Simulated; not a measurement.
**YCl: response to strain**

Aim: deform YCl (equal xy, yz and zx engineering shear strains of -1 %) and compute stress, forces and field gradients with LAPW, PAW and all-electron datasets made for the crystal.

Method: DFT PBEsol, scalar-relativistic.

### 1 The structure to begin with

It takes space group R-3m (No. 166, trigonal). The conventional cell has a = 3.752 Å, b = 3.752 Å, c = 27.525 Å, α = 90.00°, β = 90.00°, γ = 120.00°. Around Y (site symmetry 3m) lie 3 Cl at 2.75 Å. Cl (site symmetry 3m) has 3 Y at 2.75 Å in its first shell of neighbours.

As a file:

```cif
data_structure
_symmetry_space_group_name_H-M 'P 1'
_symmetry_Int_Tables_number 1
_cell_length_a 9.4273
_cell_length_b 9.4273
_cell_length_c 9.4273
_cell_angle_alpha 22.958
_cell_angle_beta 22.958
_cell_angle_gamma 22.958
_cell_volume 111.87
loop_
_atom_site_label
_atom_site_type_symbol
_atom_site_fract_x
_atom_site_fract_y
_atom_site_fract_z
_atom_site_occupancy
Y1 Y 0.21683 0.21683 0.21683 1
Y2 Y 0.78317 0.78317 0.78317 1
Cl1 Cl 0.38830 0.38830 0.38830 1
Cl2 Cl 0.61170 0.61170 0.61170 1
```

Atoms are numbered in the order of the input: Y1, Y2, Cl3, Cl4.

### 2 The deformed structure

Space group R-3m before, P-1 after.

### 3 Full-potential LAPW

input.yaml

```yaml
crystal:
  lattice:
    - [1.8248596427, 1.0279403141, 9.1602032666]
    - [-1.9274416033, 1.0467018203, 9.1789647728]
    - [-0.0350430393, -2.2122671344, 9.1858319607]
  atoms:
    - { symbol: "Y", position: [0.21683, 0.21683, 0.21683] }
    - { symbol: "Y", position: [0.78317, 0.78317, 0.78317] }
    - { symbol: Cl, position: [0.3883, 0.3883, 0.3883] }
    - { symbol: Cl, position: [0.6117, 0.6117, 0.6117] }
kpoints:
  mp_grid: { grid: [8, 8, 8] }
  band_path:
    path:
      - [0.0, 0.0, 0.0]
      - [0.0, 0.0, -0.5]
      - [0.5, 0.5, 0.5]
      - [0.0, 0.0, 0.0]
      - [0.0, -0.5, 0.0]
      - [0.5, 0.0, 0.0]
      - [0.0, 0.0, 0.0]
      - [0.5, 0.0, 0.5]
      - [0.0, -0.5, -0.5]
    npoints: 5
scf:
  occupations: { method: fermi_dirac, width: 0.02 }
hamiltonian:
  xc: pbesol
  pseudopotentials: { kind: all_electron, lapw: { basis_error: 0.001 } }
output:
  forces: true
  stress: true
  eigenvalues: true
```

Command:

```console
$ dft run input.yaml --threads 1 --pin off --max-ram 4096MiB --backend cpu --events-out ev --progress --plain --runs-dir out
```

Standard output, shortened:

```text
LAPW: plane waves up to 7.213 Å⁻¹, error target 1.0e-3 eV per atom; small_component_spin mean_spin; Cl in spheres of 1.289 Å, 15 of its electrons in bands, Dirac shells []; Y in spheres of 1.448 Å, 27 of its electrons in bands, Dirac shells []
[...]
Pseudopotentials: kind: all_electron
Pseudopotential: Y, LAPW, valence charge 27, Koelling and Harmon's equation, gaussian nucleus
Pseudopotential: Cl, LAPW, valence charge 15, Koelling and Harmon's equation, gaussian nucleus
Functional definition: PBEsol
[...]
Crystal: 4 atoms, lattice volume = 111.866 Å³
Basis set: ecut = 198.2347859394748 eV, 731 PW (Γ), FFT grids on a1−a3, −a1+a2, a1, exchange–correlation at level 2
Bands: 51, of which v1, the nominal top of the filled ones, is band 42 counted from 1 (41 counted from 0)
Symmetry: 2 space group operations
Space group: P-1 (ITA 2), of the structure as read, at distance tolerance 4.8e-5 Å
k-points: 260 of 512
[...]
SCF iter   1: F=—  HF=-209216.537962 eV  |F-HF|=—  |Δ(HF+E_count)|=         —  Δρ=2.13e-2  dr2=1.85e0  ethr=2.20e-3  ⟨swp⟩=2.0  Hψ=80827  notcnv=0
[...]
the basis was enlarged: its passes take 574.0 KiB over the memory plan, 1 of 1 planned eigensolver slots
[...]
SCF iter  10: F=-209216.080790 eV  HF=-209216.080790 eV  |F-HF|=1.22e-8  |Δ(HF+E_count)|=   1.20e-7  Δρ=8.82e-6  dr2=2.65e-8  ethr=2.85e-10  ⟨swp⟩=3.0  Hψ=40665  notcnv=0
[...]
NSCF: frozen V_eff on 41 k-points
SCF converged after 10 iterations
Free energy (F): -209216.080790 eV
[...]
E sigma→0 (E₀):  -209216.071224 eV
Entropy (-TS):   -0.019131 eV (-4.783 meV/atom)
Fermi energy:    8.532478 eV
[...]
--- Forces (eV/Å), atoms counted from 1 ---
  atom   1  Y     -0.00470747    -0.01554520     0.12035942
  atom   2  Y      0.00470747     0.01554520    -0.12035942
  atom   3  Cl     0.00682706    -0.02318702     0.00391815
  atom   4  Cl    -0.00682706     0.02318702    -0.00391815
[...]
--- Stress (GPa, compression-positive) ---
       -1.686866       0.010374      -0.040274
        0.010374      -1.277629       0.169579
       -0.040274       0.169579       0.906939
  P = ⅓ Tr σ = -0.6859 GPa (-6.859 kbar)
--- Band table (eV; the first three rows and the last of 260) ---
[...]
```

It took 4 min on 1 thread of Arm Neoverse V2, shared host; peak memory 1.6 GiB.

In short: pressure -0.69 GPa; no gap; largest force 0.121 eV/Å.

### 4 PAW with frozen cores

input.yaml

```yaml
crystal:
  lattice:
    - [1.8248596427, 1.0279403141, 9.1602032666]
    - [-1.9274416033, 1.0467018203, 9.1789647728]
    - [-0.0350430393, -2.2122671344, 9.1858319607]
  atoms:
    - { symbol: "Y", position: [0.21683, 0.21683, 0.21683] }
    - { symbol: "Y", position: [0.78317, 0.78317, 0.78317] }
    - { symbol: Cl, position: [0.3883, 0.3883, 0.3883] }
    - { symbol: Cl, position: [0.6117, 0.6117, 0.6117] }
kpoints:
  mp_grid: { grid: [8, 8, 8] }
scf:
  occupations: { method: fermi_dirac, width: 0.02 }
hamiltonian:
  xc: pbesol
  pseudopotentials: { kind: paw }
output:
  forces: true
  stress: true
  eigenvalues: true
  efg: { contact_densities: true }
  write_density: true
  write_potential: true
  elf: true
  volumetric_format: npy
```

Command:

```console
$ dft run input.yaml --threads 1 --pin off --max-ram 4096MiB --backend cpu --events-out ev --progress --plain --runs-dir out
```

Standard output:

```text
basis.fft_grid_basis auto: the FFT boxes are laid along the combinations [[1, -1, 0], [1, 0, 0], [-1, 0, 1]] of the cell's own vectors, 3.752, 9.397 and 3.736 Å long. The dense box has 27×64×25 points. Along the cell's own vectors, as sized, it would have 64×64×64, 6.07 times as many. basis.fft_grid_basis: typed keeps the cell's own vectors: state it where this run's energies or levels are differenced outside the engine with another run's, or held beside a run that keeps those vectors. Those combinations have planes normal to reciprocal vector 3, as the cell's own vectors have. Each planar average written beside output.write_density, output.write_potential has a row for each plane of the box: 25. The volumetric files lie along those combinations, not along the cell's own vectors: a cube or XSF file states them, and fields.json those of NumPy files.
Y: output.efg is read without spin–orbit coupling, which moves field gradients at and beside such atoms by some per cent and up to a factor of two; PAW files take it under magnetization.noncollinear and magnetization.spin_orbit
Engine: dft
Pseudopotentials: kind: paw
Pseudopotential: Y, paw, valence charge 11, recommended cutoff 420 eV (normal)
Pseudopotential: Cl, paw, valence charge 7, recommended cutoff 420 eV (normal)
Functional definition: PBEsol
  exchange = pbesol_x
  correlation = pbesol_c
Crystal: 4 atoms, lattice volume = 111.866 Å³
Basis set: ecut = 420 eV, 2185 PW (Γ), FFT grids on a1−a2, a1, −a1+a3, exchange–correlation on 54×128×50 points (8 copies of the dense FFT grid, shifted against one another)
Bands: 22, of which v1, the nominal top of the filled ones, is band 18 counted from 1 (17 counted from 0)
Symmetry: 2 space group operations
Space group: P-1 (ITA 2), of the structure as read, at distance tolerance 4.8e-5 Å
k-points: 260 of 512
Non-local potential: Y, projectors of the file, l = 0: 3, l = 1: 2, l = 2: 2, l = 3: 1
Non-local potential: Cl, projectors of the file, l = 0: 2, l = 1: 2, l = 2: 2
PAW form: soft (Blöchl's): semilocal exchange-correlation on the pseudo side does not see the compensation charge
PAW frozen core: Y, regenerated for the run's functional, and the local potential with it (the file was generated under x = pbe(κ = 0.804, μ = 0.2195149727645171), c = pbe(β = 0.06672455060314922))
PAW frozen core: Cl, regenerated for the run's functional, and the local potential with it (the file was generated under x = pbe(κ = 0.804, μ = 0.2195149727645171), c = pbe(β = 0.06672455060314922))
PAW one-centre angular grid: Y, 590 points (default); XC on 64 Gauss nodes
PAW one-centre angular grid: Cl, 110 points (default); XC on 64 Gauss nodes
Initial density: superposition of atomic densities (neutral atoms: chi_scale 0, normalization atom), corrected by the library's trained network
Initial wavefunctions: pseudopotential atomic-orbital guess
Functional: x = pbesol(κ = 0.804, μ = 0.12345679012345678), c = pbesol(β = 0.046)
SCF iter   1: F=—  HF=-9717.657683 eV  |F-HF|=—  |Δ(HF+E_count)|=         —  Δρ=3.95e-3  dr2=2.14e-2  ethr=1.77e-3  ⟨swp⟩=6.2  Hψ=25772  notcnv=0
preconditioner: auto → LDOS  [metal: Δε(μ)=0.001 eV  Ē_g=5.629 eV  σ=0.020 eV  W_gap=0.01  n_scr=30 (ndim 8)  ℏωp=14.0 eV  f_vac=0.036  D(μ)=14.85/eV (n_scr^D=212)  β→1.0]
SCF iter   2: F=—  HF=-9717.654595 eV  |F-HF|=—  |Δ(HF+E_count)|=   3.09e-3  Δρ=1.48e-3  dr2=2.08e-3  ethr=5.96e-5  ⟨swp⟩=2.1  Hψ=11457  notcnv=0
SCF iter   3: F=—  HF=-9717.654599 eV  |F-HF|=—  |Δ(HF+E_count)|=   3.77e-6  Δρ=3.85e-4  dr2=2.89e-4  ethr=5.77e-6  ⟨swp⟩=2.1  Hψ=10053  notcnv=0
SCF iter   4: F=—  HF=-9717.654554 eV  |F-HF|=—  |Δ(HF+E_count)|=   4.47e-5  Δρ=1.23e-4  dr2=2.51e-5  ethr=8.04e-7  ⟨swp⟩=2.0  Hψ=9475  notcnv=0
SCF iter   5: F=—  HF=-9717.654558 eV  |F-HF|=—  |Δ(HF+E_count)|=   4.15e-6  Δρ=3.84e-5  dr2=1.17e-5  ethr=6.99e-8  ⟨swp⟩=3.0  Hψ=12241  notcnv=0
SCF iter   6: F=—  HF=-9717.654557 eV  |F-HF|=—  |Δ(HF+E_count)|=   1.10e-6  Δρ=2.49e-5  dr2=4.07e-6  ethr=3.26e-8  ⟨swp⟩=1.0  Hψ=5720  notcnv=0
SCF iter   7: F=—  HF=-9717.654556 eV  |F-HF|=—  |Δ(HF+E_count)|=   6.43e-7  Δρ=7.02e-6  dr2=1.43e-7  ethr=1.13e-8  ⟨swp⟩=2.0  Hψ=7123  notcnv=0
SCF iter   8: F=-9717.654556 eV  HF=-9717.654556 eV  |F-HF|=3.25e-9  |Δ(HF+E_count)|=   4.42e-9  Δρ=2.77e-6  dr2=8.15e-9  ethr=2.78e-10  ⟨swp⟩=9.2  Hψ=38794  notcnv=0
SCF 1 converged in 8 iterations: F = -9717.654556 eV  dr2 = 8.15e-9
SCF converged after 8 iterations
Free energy (F): -9717.654556 eV
Harris-Foulkes:  -9717.654556 eV  (|F-HF|=3.25e-9)
Internal energy: -9717.635403 eV  (E = F + TS)
E sigma→0 (E₀):  -9717.644980 eV
Entropy (-TS):   -0.019154 eV (-4.788 meV/atom)
Fermi energy:    7.420141 eV
--- Per-component energies (eV) ---
  E_band       = -302.819048
  E_kinetic    = 931.660761
  E_local      = -1930.212246  (includes V_loc(G=0)·N_el)
  E_nonlocal   = 160.488510
  E_hartree    = 638.976715
  E_xc         = -555.356239
  E_vxc        = -639.052523  (∫ρ·V_xc dr)
  E_paw        = -6830.352433  (= ΣΔE_a)
  E_vpaw       = -103.656620  (= ΣTr[D̂ρ^β])
  E_aug_tail   = 0.000193  (compensation charges beyond the density's cutoff)
  E_ewald      = -2133.295072
  E_core_change = 0.454410  (= ΣΔE_core)
  E_smearing   = -0.019154  (= −TS)
  E_closure    = 0.000000  (closes the sum)
  Σ components = -9717.654556   (vs F -9717.654556, Δ=0.00e0)
--- Forces (eV/Å), atoms counted from 1 ---
  atom   1  Y     -0.00469433    -0.01549935     0.12161164
  atom   2  Y      0.00469433     0.01549935    -0.12161164
  atom   3  Cl     0.00686786    -0.02314036     0.00541339
  atom   4  Cl    -0.00686786     0.02314036    -0.00541339
  max |Σ_I F_I| component: 0.00e0 eV/Å
--- Stress (GPa, compression-positive) ---
       -1.690173       0.010401      -0.040369
        0.010401      -1.281011       0.169406
       -0.040369       0.169406       0.898653
  P = ⅓ Tr σ = -0.6908 GPa (-6.908 kbar)
--- PAW observables at the nuclei: V_zz in 10²¹ V/m², potentials from the cell's mean, atoms counted from 1 ---
  atom   1  Y  V_zz =    -3.539510   η = 0.3123   by run symmetry: allowed
            electrostatic potential = -5712.087591 V   contact ρ = 443154.224742 e/Å³
  atom   2  Y  V_zz =    -3.539510   η = 0.3123   by run symmetry: allowed
            electrostatic potential = -5712.087591 V   contact ρ = 443154.224742 e/Å³
  atom   3  Cl V_zz =    -0.642857   η = 0.1743   by run symmetry: allowed
            electrostatic potential = -1775.661616 V   contact ρ = 24017.806646 e/Å³
  atom   4  Cl V_zz =    -0.642857   η = 0.1743   by run symmetry: allowed
            electrostatic potential = -1775.661616 V   contact ρ = 24017.806646 e/Å³
--- Band table (eV; the first three rows and the last of 260) ---
  k-point 0: bands = ["-35.2871", "-35.2465", "-15.5151", "-15.2201", "-15.1884", "-15.1859", "-15.1357", "-15.1295", "-9.1506", "-8.9482", "1.5114", "2.5254", "3.1425", "3.1868", "3.2546", "3.3076", "5.3821", "7.4904", "9.1017", "9.2220", "9.4251", "9.6807"]
  k-point 1: bands = ["-35.2819", "-35.2441", "-15.4920", "-15.2898", "-15.2010", "-15.1868", "-15.1617", "-15.1426", "-9.1055", "-8.9223", "1.6513", "2.5845", "2.8868", "2.9365", "3.1220", "3.2589", "5.6426", "7.4173", "8.6851", "9.2487", "9.4723", "9.8043"]
  k-point 2: bands = ["-35.2686", "-35.2388", "-15.4422", "-15.4068", "-15.3061", "-15.2333", "-15.1620", "-15.1563", "-8.9981", "-8.8619", "1.9089", "2.2713", "2.4037", "2.7624", "3.0094", "3.1666", "6.0662", "7.3337", "7.9730", "9.1233", "9.5161", "10.2194"]
  k-point 259: bands = ["-35.2871", "-35.2465", "-15.5138", "-15.2216", "-15.1884", "-15.1859", "-15.1357", "-15.1295", "-9.1275", "-8.9720", "1.6904", "2.2309", "3.1715", "3.2135", "3.2245", "3.2799", "5.7712", "7.1834", "9.0647", "9.1839", "9.3136", "9.7354"]
```

Wall time 46 s (1 thread of Arm Neoverse V2, shared host); peak memory 0.72 GiB.

In short: pressure -0.69 GPa; no gap; largest force 0.123 eV/Å; Vzz Y1 -3.54 (η = 0.31), Cl3 -0.64 (η = 0.17) (10²¹ V/m²).

Density in a lattice plane of the grid's cell (edges 3.75 and 3.74 Å, at 0.165 of the third edge), which holds Cl.

Values in e/Å³, 12 rows by 12 columns:
```
0.04 0.04 0.06 0.08 0.10 0.10 0.08 0.06 0.05 0.04 0.04 0.04
0.07 0.06 0.05 0.05 0.05 0.05 0.05 0.06 0.08 0.09 0.10 0.09
0.13 0.08 0.05 0.04 0.05 0.05 0.08 0.14 0.21 0.27 0.27 0.20
0.19 0.09 0.05 0.04 0.06 0.10 0.21 0.41 0.64 0.74 0.61 0.38
0.22 0.10 0.05 0.05 0.10 0.23 0.57 1.12 1.52 1.51 1.09 0.55
0.19 0.08 0.05 0.08 0.21 0.57 1.31 1.64 1.42 1.73 1.30 0.56
0.13 0.06 0.06 0.13 0.40 1.11 1.64 0.52 0.57 1.69 1.11 0.41
0.07 0.05 0.07 0.21 0.63 1.51 1.42 0.57 1.34 1.49 0.65 0.22
0.04 0.04 0.09 0.26 0.73 1.51 1.74 1.69 1.50 0.79 0.29 0.10
0.03 0.04 0.10 0.26 0.61 1.09 1.32 1.13 0.66 0.29 0.11 0.05
0.03 0.04 0.09 0.20 0.38 0.56 0.57 0.41 0.23 0.10 0.05 0.03
0.03 0.04 0.07 0.13 0.19 0.22 0.19 0.13 0.08 0.04 0.03 0.03
```
Columns run along the first of these edges and rows up along the second, over one cell in 12 and 12 even steps from the bottom left corner. Atoms in the plane (fractional): Cl at (0.61, 0.39).

ELF in the same plane.

Ten even steps from ' ' (0.02) to '@' (0.87):
```
          ..::--========--::..                  
            ..............              ......  
..                              ....::------::::
::..                        ..::==++++****++++==
==::..                  ..--==**####%%%%%%####**
**==::              ..::==**##%%%%@@@@@@@@%%%%##
##==::..          ..--++##%%@@@@@@@@@@@@@@@@@@%%
##++::..        ::==**%%@@@@@@@@@@@@@@@@@@@@@@%%
##==::        ::==**%%@@@@@@@@@@@@@@@@@@@@@@@@%%
**--..      ..==**%%@@@@@@@@%%####%%%%@@@@@@@@%%
++::..    ..--**%%@@@@@@@@%%**==++**%%@@@@@@@@%%
==..      ::++##@@@@@@@@%%**----==##%%@@@@@@%%**
::      ..==**%%@@@@@@@@##++--==**%%@@@@@@@@##++
..      ::++##%%@@@@@@%%##****##%%@@@@@@@@##++--
      ..--**%%@@@@@@@@@@%%%%%%@@@@@@@@@@%%**--..
      ..==**%%@@@@@@@@@@@@@@@@@@@@@@%%%%**==..  
      ::==**##%%@@@@@@@@@@@@@@@@@@%%##++--..    
      ::--++##%%@@@@@@@@@@@@@@%%%%**++::..      
      ..::==**##%%%%@@@@%%%%%%**++--..          
        ..--==++**######****==--..              
```
Columns run along the first of these edges and rows up along the second, over one cell in 24 and 20 even steps from the bottom left corner. Atoms in the plane (fractional): Cl at (0.61, 0.39).

Both are smooth fields of the valence electrons: close to the nuclei they are not physical.

Outside the cores ELF peaks at 0.90 in the shell around Cl, 0.7 Å from Cl; 0.88 between the atoms, 2.2 Å from Y.

### 5 Datasets made for this crystal

Edit input.yaml of step 4 so:

```diff
@@ -16,3 +16,3 @@
   xc: pbesol
-  pseudopotentials: { kind: paw }
+  pseudopotentials: { kind: all_electron, datasets: crystal }
 output:
@@ -22,5 +22 @@
   efg: { contact_densities: true }
-  write_density: true
-  write_potential: true
-  elf: true
-  volumetric_format: npy
```

Command:

```console
$ dft run input.yaml --threads 1 --pin off --max-ram 4096MiB --backend cpu --events-out ev --progress --plain --runs-dir out
```

Standard output, shortened:

```text
[...]
band count auto-derived: 29 (N_el = 36.0; filled up to band 18; 22 by the electrons, moments and atoms)
Y: output.efg is read without spin–orbit coupling, which moves field gradients at and beside such atoms by some per cent and up to a factor of two; PAW files take it under magnetization.noncollinear and magnetization.spin_orbit
[...]
Pseudopotentials: kind: all_electron
Pseudopotential: Y, paw, valence charge 11, recommended cutoff 220 eV (normal), Koelling and Harmon's equation, gaussian nucleus
Pseudopotential: Cl, paw, valence charge 7, recommended cutoff 220 eV (normal), Koelling and Harmon's equation, gaussian nucleus
Functional definition: PBEsol
[...]
Crystal: 4 atoms, lattice volume = 111.866 Å³
Basis set: ecut = 220 eV, 841 PW (Γ), FFT grids on a1−a3, −a1+a2, a1, exchange–correlation on 40×40×96 points (8 copies of the dense FFT grid, shifted against one another)
[...]
--- Stress (GPa, compression-positive) ---
       -1.685813       0.010344      -0.040209
        0.010344      -1.276373       0.169724
       -0.040209       0.169724       0.909445
  P = ⅓ Tr σ = -0.6842 GPa (-6.842 kbar)
--- PAW observables at the nuclei: V_zz in 10²¹ V/m², potentials from the cell's mean, atoms counted from 1 ---
  atom   1  Y  V_zz =    -3.497116   η = 0.3136   by run symmetry: allowed
            electrostatic potential = -5710.171418 V   contact ρ = 443219.055399 e/Å³
  atom   2  Y  V_zz =    -3.497116   η = 0.3136   by run symmetry: allowed
            electrostatic potential = -5710.171418 V   contact ρ = 443219.055399 e/Å³
  atom   3  Cl V_zz =    -0.639312   η = 0.1735   by run symmetry: allowed
            electrostatic potential = -1774.219548 V   contact ρ = 24042.435162 e/Å³
  atom   4  Cl V_zz =    -0.639312   η = 0.1735   by run symmetry: allowed
            electrostatic potential = -1774.219548 V   contact ρ = 24042.435162 e/Å³
--- Band table (eV; the first three rows and the last of 260) ---
[... band rows left out ...]
[...]
```

Run time: 1.7 min. Hardware: 1 thread of Arm Neoverse V2, shared host; peak memory 1.5 GiB.

In short: pressure -0.68 GPa; no gap; largest force 0.121 eV/Å; Vzz Y1 -3.50 (η = 0.31), Cl3 -0.64 (η = 0.17) (10²¹ V/m²).

### 6 Side by side

Stress (GPa, compression positive):

| method | xx | yy | zz | yz | xz | xy |
| --- | --- | --- | --- | --- | --- | --- |
| LAPW | -1.69 | -1.28 | 0.91 | 0.17 | -0.04 | 0.01 |
| PAW | -1.69 | -1.28 | 0.90 | 0.17 | -0.04 | 0.01 |
| crystal datasets | -1.69 | -1.28 | 0.91 | 0.17 | -0.04 | 0.01 |

Forces (eV/Å):

| atom | LAPW x | LAPW y | LAPW z | PAW x | PAW y | PAW z | crystal datasets x | crystal datasets y | crystal datasets z |
| --- | --- | --- | --- | --- | --- | --- | --- | --- | --- |
| Y1 | -0.005 | -0.016 | 0.120 | -0.005 | -0.015 | 0.122 | -0.005 | -0.016 | 0.120 |
| Y2 | 0.005 | 0.016 | -0.120 | 0.005 | 0.015 | -0.122 | 0.005 | 0.016 | -0.120 |
| Cl3 | 0.007 | -0.023 | 0.004 | 0.007 | -0.023 | 0.005 | 0.007 | -0.023 | 0.003 |
| Cl4 | -0.007 | 0.023 | -0.004 | -0.007 | 0.023 | -0.005 | -0.007 | 0.023 | -0.003 |

| method | pressure (GPa) | largest force (eV/Å) | Vzz Y1 (10²¹ V/m²) | Vzz Cl3 (10²¹ V/m²) | SCF cycles, by the record's count |
| --- | --- | --- | --- | --- | --- |
| LAPW | -0.69 | 0.121 | – | – | 10 |
| PAW | -0.69 | 0.123 | -3.54 | -0.64 | 8 |
| crystal datasets | -0.68 | 0.121 | -3.50 | -0.64 | 11 |

### 7 What came out

```
                                 quantity                                              value
                                 pressure  LAPW -0.69, PAW -0.69, crystal datasets -0.68 GPa
largest shear or deviatoric stress (LAPW)                                           1.59 GPa
```

The largest part of the stress beyond the pressure is 1.59 GPa in size, in the zz component; the atoms are carried along and not relaxed. No run of the undeformed cell stands beside it, so pressure and stress hold what the given cell had before the change, as far as its symmetry allows. PAW: stress within 0.01 GPa of LAPW, forces within 2 meV/Å. Crystal datasets: stress within 0.01 GPa of LAPW, forces within 1 meV/Å.
